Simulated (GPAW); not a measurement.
Crystal: BiTe.

```
Bi Te
1.0
     0.00000    3.23500    3.23500
     3.23500    0.00000    3.23500
     3.23500    3.23500    0.00000
Bi Te
1 1
Cartesian
  0.0000 0.0000 0.0000
  3.2350 3.2350 3.2350
```

```yaml
Program: GPAW 26.7.0
Task: relaxation of cell and atoms
Functional: PBEsol
Dispersion: D4
Potentials_or_basis: PAW data sets generated in the run's folder for this functional
Cutoff: 600 eV
Basis: pw
k_mesh: 7 × 7 × 7
Occupations: fermi-dirac, width 0.05 eV
Spin: no spin polarisation
```

At the start: pressure -3.0 GPa; volume 33.86 Å³/atom.

Where does the relaxation end?

Over 4 steps the energy falls by 19.5 meV/atom and the volume is 31.87 Å³/atom (-5.9 %); space group Fm-3m (No. 225, to 0.05 Å).

The path:
| step | energy change (eV) | largest force (eV/Å) | pressure (GPa) | volume (Å³) |
| --- | --- | --- | --- | --- |
| 1 | 0.0000 | 0.0000 | -3.01 | 67.71 |
| 2 | -0.0153 | 0.0000 | -2.40 | 66.79 |
| 3 | -0.0388 | 0.0000 | 0.21 | 63.49 |
| 4 | -0.0390 | 0.0000 | -0.01 | 63.73 |

Final structure:
```
Bi Te
1.0
     0.00000    3.17039    3.17039
     3.17039    0.00000    3.17039
     3.17039    3.17039    0.00000
Bi Te
1 1
Direct
  0.00000 0.00000 0.00000
  0.50000 0.50000 0.50000
```

Caveat: the real-space grid changes only in steps as the cell moves; pairwise dispersion overbinds metals, which lowers pressure and volume.

Cost: the PBEsol+D4 cell relaxation behind this (2 atoms in its input) needed 2.8 min on one thread of Intel Xeon Platinum 8259CL (Skylake/Cascade Lake). The host was shared, so the time is rough.
